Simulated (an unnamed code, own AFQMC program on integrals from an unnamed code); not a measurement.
# The bromine atom (doublet): AFQMC on the coupled-cluster ladder, cc-pVQZ, part 2 of 2

unnamed code, Gaussian basis, and an in-house AFQMC program on its integrals; all values are calculated; cc-pVQZ, frozen cores. Earlier steps stand in the parts before.

**9. B2PLYP (unrestricted)**

File in.yaml:

```yaml
crystal:
  periodic: [false, false, false]
  atoms:
    - {symbol: Br, position_ang: [0.000000, 0.000000, 0.000000]}
basis:
  gaussian: {orbitals: cc-pVQZ}
magnetization: {spin_polarized: true, initial_magnetization: 1}
hamiltonian: {xc: {name: B2PLYP}}
correlation: {electrons: outside_noble_gas}
```

Command:

```sh
> dft run in.yaml --threads 1 --pin off --events-out ev --progress --plain --max-ram 5120MiB --backend cpu
```

The log of the run (excerpt; [...] marks lines left out):

```text
Functional definition: B2PLYP
  name "B2PLYP"
  cite "Grimme, J. Chem. Phys. 124, 034108 (2006) doi:10.1063/1.2148954"
  cite "Becke, Phys. Rev. A 38, 3098 (1988) doi:10.1103/PhysRevA.38.3098"
  cite "Lee, Yang & Parr, Phys. Rev. B 37, 785 (1988) doi:10.1103/PhysRevB.37.785"
[...]
445 factors; integrals over basis functions are off by at most 5.7e-5 eV
[...]
mean field -70033.96172211 eV, -2573.7006225633 hartree, gradient 3.7e-7 eV, S^2 0.754612; 0 other end points of the search recorded, 0 dependent functions left out
14 core orbitals not correlated: weight in the atoms' cores, before any rotation towards them, 1.000 or more for the frozen orbitals, at most 0.000 for the correlated occupied ones
reference -70033.96181835 eV, -2573.7006261001 hartree; 4, 3 occupied and 50, 51 virtual orbitals, 445 factors
second order -4.86782392 eV of doubles, -0.00000000 eV of singles
Total energy: -70035.27613081 eV, -2573.7489261921 hartree
```

Wall time 2.2 s (1 thread of AMD EPYC 7R13 (Zen 3), shared host).

From the report: ⟨S²⟩ of the determinant 0.755 (pure doublet: 0.75).

**10. Phaseless AFQMC, CISD trial on UHF**

It reads the integrals that the CCSD(T) run on this determinant wrote.

Command:

```sh
> afqmc ham --method phaseless --trial cisd --walkers 4000 --populations 20 --least-time 60 --time-step 0.005 --steps-per-block 50 --equilibration-blocks 28 --max-blocks 4000 --target-error 0.0001 --factor-cut 1e-05 --start spin_pure --seed 3880 --release-times 0.24,0.5,1,1.5 --release-step 0.02 --release-every 3 --taylor-order 6
```

The log of the run:

```text
orbitals 54  electrons 4 3  factors 408 of 445
reference energy -2572.44801995 Eh
CCSD correlation -0.16816146 Eh in 8 cycles, weight of the determinant in the CISD state 0.9320
energy of the start -2572.616014 Eh
 block  time / (1/Eh)  mean weight  energy / Eh
     1     0.250  1.0002  -2572.615953
     2     0.500  1.0001  -2572.617743
     3     0.750  1.0000  -2572.619286
     4     1.000  0.9999  -2572.620365
     5     1.250  0.9997  -2572.621641
     6     1.500  0.9998  -2572.621802
     7     1.750  1.0001  -2572.622126
     8     2.000  1.0001  -2572.622438
     9     2.250  1.0001  -2572.622108
    10     2.500  0.9997  -2572.622150
    11     2.750  1.0001  -2572.622237
    12     3.000  1.0000  -2572.622501
    13     3.250  0.9998  -2572.622929
    14     3.500  1.0000  -2572.622517
    15     3.750  1.0001  -2572.622463
    16     4.000  1.0002  -2572.622170
    17     4.250  0.9999  -2572.622743
    18     4.500  0.9998  -2572.622714
    19     4.750  0.9998  -2572.622732
    20     5.000  1.0000  -2572.622496
    21     5.250  1.0002  -2572.622444
    22     5.500  1.0000  -2572.622439
    23     5.750  1.0002  -2572.622695
    24     6.000  1.0000  -2572.622659
    25     6.250  0.9994  -2572.622437
    26     6.500  1.0000  -2572.622335
    27     6.750  0.9997  -2572.622381
    28     7.000  0.9997  -2572.622435
    29     7.250  0.9997  -2572.622438
    30     7.500  1.0002  -2572.622660
    31     7.750  0.9997  -2572.622363
    32     8.000  1.0001  -2572.622166
    33     8.250  1.0000  -2572.622388
    34     8.500  0.9999  -2572.622392
    35     8.750  1.0001  -2572.622456
    36     9.000  1.0000  -2572.622694
    37     9.250  1.0003  -2572.622746
    38     9.500  0.9998  -2572.622649
    39     9.750  1.0001  -2572.622828
    40    10.000  0.9997  -2572.622685
    41    10.250  0.9998  -2572.622403
    42    10.500  1.0000  -2572.622574
    43    10.750  0.9998  -2572.622875
    44    11.000  0.9999  -2572.622888
    45    11.250  1.0000  -2572.622778
    46    11.500  1.0001  -2572.622567
    47    11.750  1.0000  -2572.622560
    48    12.000  1.0000  -2572.622541
    49    12.250  0.9999  -2572.622607
    50    12.500  0.9999  -2572.622612
    51    12.750  0.9999  -2572.622411
    52    13.000  0.9999  -2572.622232
    53    13.250  1.0002  -2572.622227
    54    13.500  0.9998  -2572.622222
    55    13.750  0.9998  -2572.622273
    56    14.000  0.9998  -2572.622158
    57    14.250  0.9998  -2572.622325
    58    14.500  1.0002  -2572.622163
    59    14.750  1.0002  -2572.622376
    60    15.000  1.0002  -2572.622667
    61    15.250  1.0002  -2572.622268
    62    15.500  1.0000  -2572.622100
    63    15.750  1.0001  -2572.622311
    64    16.000  1.0000  -2572.622349
    65    16.250  0.9999  -2572.622411
    66    16.500  0.9998  -2572.622766
    67    16.750  0.9998  -2572.622392
    68    17.000  1.0002  -2572.622035
    69    17.250  1.0003  -2572.621936
    70    17.500  1.0000  -2572.622285
    71    17.750  0.9997  -2572.621931
    72    18.000  0.9998  -2572.621889
    73    18.250  0.9999  -2572.621922
    74    18.500  0.9997  -2572.622532
    75    18.750  1.0001  -2572.622401
    76    19.000  0.9998  -2572.621817
    77    19.250  0.9997  -2572.622159
    78    19.500  0.9997  -2572.622073
error from the spread of 20 populations
released: time / (1/Eh)  energy / Eh  error  mean overlap
  0.24  -2572.622513  0.000046  1.0003
  0.50  -2572.621694  0.000871  1.0005
  1.00  -2572.622680  0.000039  0.9950
  1.50  -2572.622742  0.000046  0.9899
energy -2572.622390 +/- 0.000052 Eh
```

Energy -70004.6215 ± 0.0014 eV. The run doesn't count as converged. Caveats: constraint bias not in the error; halves of the run differ.

**11. Phaseless AFQMC, single-determinant trial on UHF**

It reads the integrals that the CCSD(T) run on this determinant wrote.

Command:

```sh
> afqmc ham --method phaseless --trial hf --walkers 4000 --populations 20 --least-time 40 --time-step 0.005 --steps-per-block 20 --equilibration-blocks 112 --max-blocks 4000 --target-error 0.00048 --factor-cut 1e-05 --start spin_pure --seed 9743 --taylor-order 6
```

The log of the run:

```text
orbitals 54  electrons 4 3  factors 408 of 445
reference energy -2572.44801995 Eh
CCSD correlation -0.16816146 Eh in 8 cycles, weight of the determinant in the CISD state 0.9320
energy of the start -2572.448150 Eh
 block  time / (1/Eh)  mean weight  energy / Eh
     1     0.100  1.0008  -2572.490047
     2     0.200  1.0010  -2572.520146
     3     0.300  1.0012  -2572.541233
     4     0.400  1.0012  -2572.558727
     5     0.500  1.0007  -2572.571423
     6     0.600  1.0008  -2572.580139
     7     0.700  1.0005  -2572.587896
     8     0.800  1.0003  -2572.594524
     9     0.900  1.0003  -2572.599713
    10     1.000  1.0005  -2572.601918
    15     1.500  1.0000  -2572.615748
    22     2.200  1.0002  -2572.618513
    29     2.900  1.0001  -2572.619622
    36     3.600  1.0002  -2572.621173
    43     4.300  0.9999  -2572.619719
    50     5.000  1.0002  -2572.623477
    57     5.700  0.9998  -2572.623680
    64     6.400  1.0001  -2572.625056
    71     7.100  1.0003  -2572.620826
    78     7.800  1.0000  -2572.621113
    85     8.500  0.9997  -2572.622265
    92     9.200  0.9999  -2572.619077
    99     9.900  0.9997  -2572.621205
   106    10.600  1.0002  -2572.621745
   113    11.300  1.0000  -2572.622819
   120    12.000  0.9999  -2572.619392
   127    12.700  0.9997  -2572.621383
   134    13.400  1.0001  -2572.621061
   141    14.100  1.0000  -2572.622331
   148    14.800  1.0003  -2572.622353
   155    15.500  1.0001  -2572.618029
   162    16.200  0.9998  -2572.615019
   169    16.900  1.0001  -2572.620274
   176    17.600  1.0001  -2572.618636
   183    18.300  1.0000  -2572.618342
   190    19.000  0.9999  -2572.620685
   197    19.700  1.0000  -2572.616077
   204    20.400  1.0002  -2572.616938
   211    21.100  1.0002  -2572.618011
   218    21.800  0.9999  -2572.621558
   225    22.500  1.0000  -2572.624615
   232    23.200  0.9995  -2572.618933
   239    23.900  1.0003  -2572.617807
   246    24.600  1.0000  -2572.617040
   253    25.300  0.9999  -2572.618175
   260    26.000  0.9998  -2572.618534
   267    26.700  1.0001  -2572.620800
   274    27.400  1.0001  -2572.619074
   281    28.100  1.0001  -2572.615470
   288    28.800  0.9998  -2572.615620
   295    29.500  0.9996  -2572.620436
   302    30.200  1.0003  -2572.618624
   309    30.900  1.0001  -2572.618011
error from the spread of 20 populations
energy -2572.619490 +/- 0.000456 Eh
```

Energy -70004.5426 ± 0.0124 eV. Caveats: constraint bias not in the error.

**12. Free-projection AFQMC, CISD trial on UHF**

It reads the integrals that the CCSD(T) run on this determinant wrote.

Command:

```sh
> afqmc ham --method free --trial cisd --walkers 4000 --time-step 0.03 --max-blocks 4000 --target-error 0.00019 --factor-cut 1e-05 --seed 6389 --times 0,0.3,0.6,1.2,1.8,2.4,3.6,4.8,6 --taylor-order 8
```

The log of the run:

```text
orbitals 54  electrons 4 3  factors 408 of 445
reference energy -2572.44801995 Eh
CCSD correlation -0.16816146 Eh in 8 cycles, weight of the determinant in the CISD state 0.9320
repeat  energy at the last time / Eh  error
    10  -2572.622831  0.000131
    20  -2572.622901  0.000088
    30  -2572.622834  0.000079
time / (1/Eh)  energy / Eh  error  mean overlap
  0.00  -2572.616173  0.000010  1.0729
  0.30  -2572.620446  0.000021  1.0729
  0.60  -2572.621726  0.000024  1.0728
  1.20  -2572.622448  0.000025  1.0727
  1.80  -2572.622659  0.000027  1.0713
  2.40  -2572.622745  0.000032  1.0700
  3.60  -2572.622850  0.000055  1.0667
  4.80  -2572.622697  0.000078  1.0737
  6.00  -2572.622808  0.000081  1.0738
energy -2572.622808 +/- 0.000081 Eh
```

Energy -70004.6329 ± 0.0022 eV. Caveats: remainder of the start not in the error.

**13. All levels side by side**

On the UHF determinant, counted from CCSDT(Q) (a yardstick, not exact):

```
                                                              level  energy (eV)  from CCSDT(Q) (kJ/mol)  statistical error (kJ/mol)
                                                                 HF  -69999.8767                  +458.7                                  
                                                                MP2  -70003.9339                   +67.2                                  
                                                               CCSD  -70004.4526                   +17.2                                  
                                                            CCSD(T)  -70004.6096                    +2.0                                  
                                                           CCSDT(Q)  -70004.6308                     0.0                                  
Phaseless AFQMC, single-determinant trial, step 0.005, 4000 walkers  -70004.5426                    +8.5                         1.2
         Free-projection AFQMC, CISD trial, step 0.03, 4000 walkers  -70004.6329                    -0.2                         0.2
```

The functionals' totals stand on their own zeros and serve differences with other points: PBE -70035.847 eV; r2SCAN -70045.971 eV; PBE0 -70038.331 eV; B3LYP -70047.293 eV; wB97M-V -70042.573 eV; B2PLYP -70035.276 eV.

**14. Summary of results**

The summary covers parts 1 to 2.

| quantity | value |
| --- | --- |
| CCSD(T) on UHF from CCSDT(Q) | +2.0 kJ/mol |
| Phaseless AFQMC, single-determinant trial on UHF from CCSDT(Q) | +8.5 ± 1.2 kJ/mol |
| Free-projection AFQMC, CISD trial on UHF from CCSDT(Q) | -0.2 ± 0.2 kJ/mol |

Free projection has no constraint; at the last time it gives -0.2 ± 0.2 kJ/mol, and from a start that isn't spin pure other spins can mix in. Error bars are statistical and leave out the constraint, the time step and what remains of the start.
